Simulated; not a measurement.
# BrNO: trial inputs and their diagnosis

Aim: try 2 inputs for BrNO as typed, read how each ends, and find what has to change.

Program: an electronic-structure code, Gaussian basis. Level of theory: the settings change from run to run. These are calculated values, not measurements.

## 1. The molecule

The geometry comes from an earlier relaxation with PBE0-D4/def2-TZVP; it is a stationary point.

3 atoms, charge 0, spin multiplicity 1.

Atoms are counted from 1 here; the program's logs count them from 0.

Bond lengths: O1–N2 1.126 Å, N2–Br3 2.117 Å. Angles: O1–N2–Br3 114.9°.

## 2. Attempt 1

Contents of in.yaml:

```yaml
crystal:
  periodic: [false, false, false]
  atoms:
    - {symbol: O, position_ang: [0.942060, -0.646173, 0.448748]}
    - {symbol: N, position_ang: [-0.044642, -0.636516, -0.092775]}
    - {symbol: Br, position_ang: [-0.897418, 1.282689, -0.355972]}
basis:
  gaussian: {orbitals: def2-TZVP}
total_charge: 1
magnetization: {spin_polarized: true, initial_magnetization: 1}
hamiltonian: {xc: {name: HF}}
correlation: {method: mp2, frozen_orbitals: {O: 9}}
output: {forces: true}
```

The run is started by

```bash
$ dft run in.yaml --threads 4 --pin off --events-out ev --progress --plain --max-ram 10444MiB
```

What it wrote:

```text
Functional definition: HF
  name "HF"
  cite "Fock, Z. Phys. 61, 126 (1930) doi:10.1007/BF01340294"
  parent pbe
  exchange = exact_x
  correlation = 0
Error: "frozen_orbitals" has no count for N
```

Run time: 0.05 s. Hardware: 4 threads of Arm Neoverse V1, shared host.

Diagnosis: The program refused the input. Frozen orbitals are typed for one element alone, and the program wants a count for each. It also asks for charge 1 and multiplicity 2, another species or state than the molecule above. To mend it, leave frozen_orbitals out, or give every element a count that its core really has.

## 3. Attempt 2

Contents of in.yaml:

```yaml
crystal:
  periodic: [true, true, true]
  atoms:
    - {symbol: O, position_ang: [0.942060, -0.646173, 0.448748]}
    - {symbol: N, position_ang: [-0.044642, -0.636516, -0.092775]}
    - {symbol: Br, position_ang: [-0.897418, 1.282689, -0.355972]}
basis:
  gaussian: {orbitals: def2-SVPD, nuclear_model: gaussian}
hamiltonian: {xc: {name: HF}}
correlation: {method: rpa, electrons: outside_noble_gas}
accuracy: high
scf: {lower_state_search: light}
```

Same command.

What it wrote:

```text
Error: YAML parse error: error: line 2 column 3: crystal: missing field `lattice` (a structure is typed as `lattice` and `atoms`, a molecule's as `atoms` in Å alone, or read from a run's directory, `checkpoint`)
 --> <input>:2:3
  |
1 | crystal:
2 |   periodic: [true, true, true]
  |   ^ crystal: missing field `lattice` (a structure is typed as `lattice` and `atoms`, a molecule's as `atoms` in Å alone, or read from a run's directory, `checkpoint`)
3 |   atoms:
4 |     - {symbol: O, position_ang: [0.942060, -0.646173, 0.448748]}
  |
```

Run time: 0.05 s. Hardware: 4 threads of Arm Neoverse V1, shared host.

**Diagnosis.** The program refused the input. The molecule is marked periodic without a cell. Cure: set periodic to false, or give a lattice.

## 4. Summary

```csv
attempt,level,ended,cause,time
1,MP2/def2-TZVP,refused,"frozen orbitals are typed for one element alone, and the program wants a count for each",0.05 s
2,RPA/def2-SVPD,refused,the molecule is marked periodic without a cell,0.05 s
```

**Reading.** 2 refused. A refusal costs no computing time.
